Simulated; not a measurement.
# Al2H6SSi: one molecule under many settings, part 2 of 2

Gaussian basis; the settings change from run to run.

## (7) HSE06/pcseg-2

Options: charge +1, multiplicity 2, coordinates scaled by 1.05, D3(BJ) with three-body dispersion.

File in.yaml:

```yaml
crystal:
  periodic: [false, false, false]
  atoms:
    - {symbol: Al, position_ang: [-1.016208, 1.141008, -0.969915]}
    - {symbol: S, position_ang: [1.191218, 1.933349, -1.105845]}
    - {symbol: Al, position_ang: [1.925475, -0.020212, -0.241920]}
    - {symbol: Si, position_ang: [-0.073563, -1.071329, 1.013214]}
    - {symbol: H, position_ang: [-1.341632, -0.218253, -1.881949]}
    - {symbol: H, position_ang: [-2.187530, 2.207049, -0.473815]}
    - {symbol: H, position_ang: [3.485523, -0.578707, -0.271952]}
    - {symbol: H, position_ang: [-0.731697, -2.405937, 0.549122]}
    - {symbol: H, position_ang: [-1.225510, 0.039253, 0.813829]}
    - {symbol: H, position_ang: [0.061283, -1.079876, 2.572277]}
basis:
  gaussian: {orbitals: pcseg-2}
total_charge: 1
magnetization: {spin_polarized: true, initial_magnetization: 1}
hamiltonian: {xc: {name: HSE06}, dispersion: d3bjatm}
output: {forces: true}
```

Run with:

```bash
> dft run in.yaml --threads 2 --pin off --events-out ev --progress --plain --max-ram 4352MiB
```

What it wrote:

```text
Functional definition: HSE06
  name "HSE06"
  cite "Heyd, Scuseria & Ernzerhof, J. Chem. Phys. 118, 8207 (2003) doi:10.1063/1.1564060"
  cite "Krukau, Vydrov, Izmaylov & Scuseria, J. Chem. Phys. 125, 224106 (2006) doi:10.1063/1.2404663"
  cite "Heyd & Scuseria, J. Chem. Phys. 120, 7274 (2004) doi:10.1063/1.1668634"
  cite "Ernzerhof & Perdew, J. Chem. Phys. 109, 3313 (1998) doi:10.1063/1.476928"
  cite "Perdew, Burke & Ernzerhof, Phys. Rev. Lett. 77, 3865 (1996) doi:10.1103/PhysRevLett.77.3865"
  parent pbe
  parameter a = 0.25
  parameter omega = 0.11/bohr
  # The whole range is PBE's own exchange, as in plane waves. The composition of these papers is wPBEh.
  exchange = pbe_x - a*pbe_x_sr(omega) + a*exact_x_sr(omega)
  correlation = pbe_c
1434 factors; their error is unknown
95 factors; integrals over basis functions are off by at most 7.8e-7 eV
mean field evaluation 1: about -31979.9236 eV, gradient 2.3e1 eV
mean field evaluation 2: about -31964.0524 eV, gradient 4.9e1 eV
mean field evaluation 4: about -31983.1732 eV, gradient 8.9e0 eV
mean field evaluation 8: about -31983.7965 eV, gradient 2.5e-1 eV
mean field evaluation 16: about -31983.9560 eV, gradient 3.9e-3 eV
mean field evaluation 32: about -31981.9494 eV, gradient 9.0e0 eV
mean field -31983.95598895 eV, -1175.3887030899 hartree, gradient 1.5e-5 eV, S^2 0.760247; 4 other end points of the search recorded, 0 dependent functions left out
the calculation of the forces begins
reference -31983.95605845 eV, -1175.3887056439 hartree; 31, 30 occupied and 189, 190 virtual orbitals, 1434 factors
Total energy: -31984.18691255 eV, -1175.3971893757 hartree
Atom 0 at    -1.016208     1.141008    -0.969915 Å, force    -0.688022    -0.427876    -0.072380 eV/Å
Atom 1 at     1.191218     1.933349    -1.105845 Å, force    -0.519378    -0.497734     0.290034 eV/Å
Atom 2 at     1.925475    -0.020212    -0.241920 Å, force     0.581834    -0.485222     0.247825 eV/Å
Atom 3 at    -0.073563    -1.071329     1.013214 Å, force    -1.104458    -0.071310     0.743430 eV/Å
Atom 4 at    -1.341632    -0.218253    -1.881949 Å, force     0.445873     0.774857     0.405837 eV/Å
Atom 5 at    -2.187530     2.207049    -0.473815 Å, force     0.831542    -0.481691    -0.194233 eV/Å
Atom 6 at     3.485523    -0.578707    -0.271952 Å, force    -1.041900     0.385507    -0.135695 eV/Å
Atom 7 at    -0.731697    -2.405937     0.549122 Å, force     0.680461     1.073261     0.126973 eV/Å
Atom 8 at    -1.225510     0.039253     0.813829 Å, force     0.704616    -0.409289    -0.148534 eV/Å
Atom 9 at     0.061283    -1.079876     2.572277 Å, force     0.109433     0.139499    -1.263257 eV/Å
Dipole moment:     0.129027    -0.244308     0.077944 e Å
```

Wall time 28 s (2 threads of Arm Neoverse V1, shared host); peak memory 0.9 GiB.

Largest force 1.333 eV/Å, ⟨S²⟩ 0.760.

## (8) B2GP-PLYP/cc-pVTZ-DK

This run has charge +1, multiplicity 2.

File in.yaml:

```yaml
crystal:
  periodic: [false, false, false]
  atoms:
    - {symbol: Al, position_ang: [-0.967817, 1.086674, -0.923729]}
    - {symbol: S, position_ang: [1.134493, 1.841285, -1.053186]}
    - {symbol: Al, position_ang: [1.833785, -0.019250, -0.230400]}
    - {symbol: Si, position_ang: [-0.070060, -1.020314, 0.964965]}
    - {symbol: H, position_ang: [-1.277745, -0.207860, -1.792332]}
    - {symbol: H, position_ang: [-2.083362, 2.101951, -0.451252]}
    - {symbol: H, position_ang: [3.319546, -0.551150, -0.259002]}
    - {symbol: H, position_ang: [-0.696855, -2.291369, 0.522973]}
    - {symbol: H, position_ang: [-1.167152, 0.037384, 0.775075]}
    - {symbol: H, position_ang: [0.058365, -1.028453, 2.449787]}
basis:
  gaussian: {orbitals: cc-pVTZ-DK}
total_charge: 1
magnetization: {spin_polarized: true, initial_magnetization: 1}
hamiltonian: {xc: {name: B2GP-PLYP}}
output: {forces: true}
```

Launched as before.

What it wrote, shortened:

```text
Functional definition: B2GP-PLYP
  name "B2GP-PLYP"
  cite "Karton, Tarnopolsky, Lamère, Schatz & Martin, J. Phys. Chem. A 112, 12868 (2008) doi:10.1021/jp801805p"
  cite "Becke, Phys. Rev. A 38, 3098 (1988) doi:10.1103/PhysRevA.38.3098"
  cite "Lee, Yang & Parr, Phys. Rev. B 37, 785 (1988) doi:10.1103/PhysRevB.37.785"
[...]
1288 factors; integrals over basis functions are off by at most 1.3e-3 eV
[...]
mean field -32045.11614616 eV, -1177.6362974115 hartree, gradient 7.9e-6 eV, S^2 0.762046; 4 other end points of the search recorded, 0 dependent functions left out
20 core orbitals not correlated: weight in the atoms' cores, before any rotation towards them, 1.000 or more for the frozen orbitals, at most 0.000 for the correlated occupied ones
reference -32045.11630073 eV, -1177.6363030920 hartree; 11, 10 occupied and 189, 190 virtual orbitals, 1288 factors
[...]
Relativity: scalar
Atom 0 at    -0.967817     1.086674    -0.923729 Å, force    -1.794683    -0.565857     0.002805 eV/Å
Atom 1 at     1.134493     1.841285    -1.053186 Å, force     0.229350     1.663002    -0.505308 eV/Å
Atom 2 at     1.833785    -0.019250    -0.230400 Å, force     1.225157    -1.746207     0.685110 eV/Å
Atom 3 at    -0.070060    -1.020314     0.964965 Å, force    -0.786135    -0.139748     0.735525 eV/Å
Atom 4 at    -1.277745    -0.207860    -1.792332 Å, force     0.413705     0.150373    -0.067806 eV/Å
Atom 5 at    -2.083362     2.101951    -0.451252 Å, force     0.394862     0.042786     0.008833 eV/Å
Atom 6 at     3.319546    -0.551150    -0.259002 Å, force    -0.294171     0.170643    -0.217714 eV/Å
Atom 7 at    -0.696855    -2.291369     0.522973 Å, force     0.284100     0.230855    -0.193024 eV/Å
Atom 8 at    -1.167152     0.037384     0.775075 Å, force     0.132857     0.054985    -0.145538 eV/Å
Atom 9 at     0.058365    -1.028453     2.449787 Å, force     0.194958     0.139169    -0.302884 eV/Å
Dipole moment:     0.253019    -0.085809    -0.007232 e Å
```

It took 71 s on 2 threads of Arm Neoverse V1, shared host; peak memory 1.1 GiB.

Largest force 2.240 eV/Å, ⟨S²⟩ 0.762.

## (9) wB97X/def2-TZVPD

This run has atoms shaken by 0.03 Å, a grid of angular degree 11.

File in.yaml:

```yaml
crystal:
  periodic: [false, false, false]
  atoms:
    - {symbol: Al, position_ang: [-1.015840, 1.036906, -0.951710]}
    - {symbol: S, position_ang: [1.137924, 1.809190, -1.071257]}
    - {symbol: Al, position_ang: [1.821419, -0.069235, -0.233768]}
    - {symbol: Si, position_ang: [-0.085461, -1.056425, 0.979705]}
    - {symbol: H, position_ang: [-1.327530, -0.205931, -1.858030]}
    - {symbol: H, position_ang: [-2.055981, 2.077440, -0.482944]}
    - {symbol: H, position_ang: [3.284669, -0.573107, -0.189420]}
    - {symbol: H, position_ang: [-0.720658, -2.263815, 0.521463]}
    - {symbol: H, position_ang: [-1.210594, 0.026225, 0.817687]}
    - {symbol: H, position_ang: [0.032308, -1.023444, 2.457996]}
basis:
  gaussian: {orbitals: def2-TZVPD, final_grid: {core_spheres: 5, valence_spheres: 4, degree: 11}}
hamiltonian: {xc: {name: wB97X}}
```

Launched as before.

What it wrote, shortened:

```text
Functional definition: wB97X
  name "wB97X"
  cite "Chai & Head-Gordon, J. Chem. Phys. 128, 084106 (2008) doi:10.1063/1.2834918"
  cite "Becke, J. Chem. Phys. 107, 8554 (1997) doi:10.1063/1.475007"
[...]
  # The coefficients of nought are those of the uniform gas.
[...]
      + exact_x_lr(omega)
[...]
      + integral(e_c_pw_opposite_spin*poly(b97_u_opposite, 1, cos1, cos2, cos3, cos4))
1432 factors; their error is unknown
505 factors; integrals over basis functions are off by at most 2.2e-5 eV
[...]
mean field -32006.75127581 eV, -1176.2264144306 hartree, gradient 3.9e-5 eV, S^2 0.000000; 0 other end points of the search recorded, 0 dependent functions left out
reference -32006.75120832 eV, -1176.2264119505 hartree; 31, 31 occupied and 198, 198 virtual orbitals, 1432 factors
Total energy: -32006.75120832 eV, -1176.2264119505 hartree
```

It took 7 s on 2 threads of Arm Neoverse V1, shared host; peak memory 0.64 GiB.

## (10) B2GP-PLYP/def2-SVPD

File in.yaml:

```yaml
crystal:
  periodic: [false, false, false]
  atoms:
    - {symbol: Al, position_ang: [-0.967817, 1.086674, -0.923729]}
    - {symbol: S, position_ang: [1.134493, 1.841285, -1.053186]}
    - {symbol: Al, position_ang: [1.833785, -0.019250, -0.230400]}
    - {symbol: Si, position_ang: [-0.070060, -1.020314, 0.964965]}
    - {symbol: H, position_ang: [-1.277745, -0.207860, -1.792332]}
    - {symbol: H, position_ang: [-2.083362, 2.101951, -0.451252]}
    - {symbol: H, position_ang: [3.319546, -0.551150, -0.259002]}
    - {symbol: H, position_ang: [-0.696855, -2.291369, 0.522973]}
    - {symbol: H, position_ang: [-1.167152, 0.037384, 0.775075]}
    - {symbol: H, position_ang: [0.058365, -1.028453, 2.449787]}
basis:
  gaussian: {orbitals: def2-SVPD}
hamiltonian: {xc: {name: B2GP-PLYP}}
```

Launched as before.

What it wrote, shortened:

```text
Functional definition: B2GP-PLYP
  name "B2GP-PLYP"
  cite "Karton, Tarnopolsky, Lamère, Schatz & Martin, J. Phys. Chem. A 112, 12868 (2008) doi:10.1021/jp801805p"
  cite "Becke, Phys. Rev. A 38, 3098 (1988) doi:10.1103/PhysRevA.38.3098"
  cite "Lee, Yang & Parr, Phys. Rev. B 37, 785 (1988) doi:10.1103/PhysRevB.37.785"
[...]
1373 factors; integrals over basis functions are off by at most 1.0e-3 eV
[...]
mean field -31973.18004090 eV, -1174.9926943033 hartree, gradient 6.6e-6 eV, S^2 0.000000; 0 other end points of the search recorded, 0 dependent functions left out
20 core orbitals not correlated: weight in the atoms' cores, before any rotation towards them, 1.000 or more for the frozen orbitals, at most 0.000 for the correlated occupied ones
reference -31973.18020033 eV, -1174.9927001621 hartree; 11, 11 occupied and 116, 116 virtual orbitals, 1373 factors
second order -12.42535548 eV of doubles, -0.00000000 eV of singles
Total energy: -31977.65332830 eV, -1175.1570845831 hartree
```

Run time: 7 s. Hardware: 2 threads of Arm Neoverse V1, shared host.

## (11) The runs in one table

```
               level  charge  multiplicity  geometry  functions  energy (eV)     time
       revPBE/STO-3G       0             1    shaken         42   -31622.730   0.55 s
   B3LYP5/cc-pVTZ-DK       0             1   relaxed        220   -32073.558     41 s
     B3LYP5/def2-SVP       0             3   relaxed        102   -31988.044     13 s
 r2SCAN0/aug-cc-pVTZ       1             2    shaken        338   -32056.445  4.1 min
   PBE0-DH/def2-SVPD       0             1   relaxed        147   -31980.429     51 s
       HSE06/pcseg-2       1             2    scaled        220   -31984.187     28 s
B2GP-PLYP/cc-pVTZ-DK       1             2   relaxed        220   -32050.032     71 s
    wB97X/def2-TZVPD       0             1    shaken        229   -32006.751      7 s
 B2GP-PLYP/def2-SVPD       0             1   relaxed        147   -31977.653      7 s
```

## (12) Summary of results

This closing draws on all 2 parts.

```
                                         quantity                         value
                                             runs                             9
                                         quickest         revPBE/STO-3G, 0.55 s
                                          slowest  r2SCAN0/aug-cc-pVTZ, 4.1 min
spread of total energies, same state and geometry                       95.9 eV
                  dipole, same state and geometry                2.32 to 2.55 D
```

Run time spans a factor of 445, from revPBE/STO-3G to r2SCAN0/aug-cc-pVTZ. The jobs differ in tasks and options as well as level. The totals spread over 96 eV; they can't be compared across methods or bases. Some of these runs are scalar-relativistic and others not, which shifts the totals of all-electron atoms past neon by eV; core potentials, where a basis has them, take the core out of the total altogether. At the PBE0-D4/def2-TZVP geometry and in the same state, runs without warnings or point charges leave forces up to 0.38 eV/Å (B3LYP5/cc-pVTZ-DK).
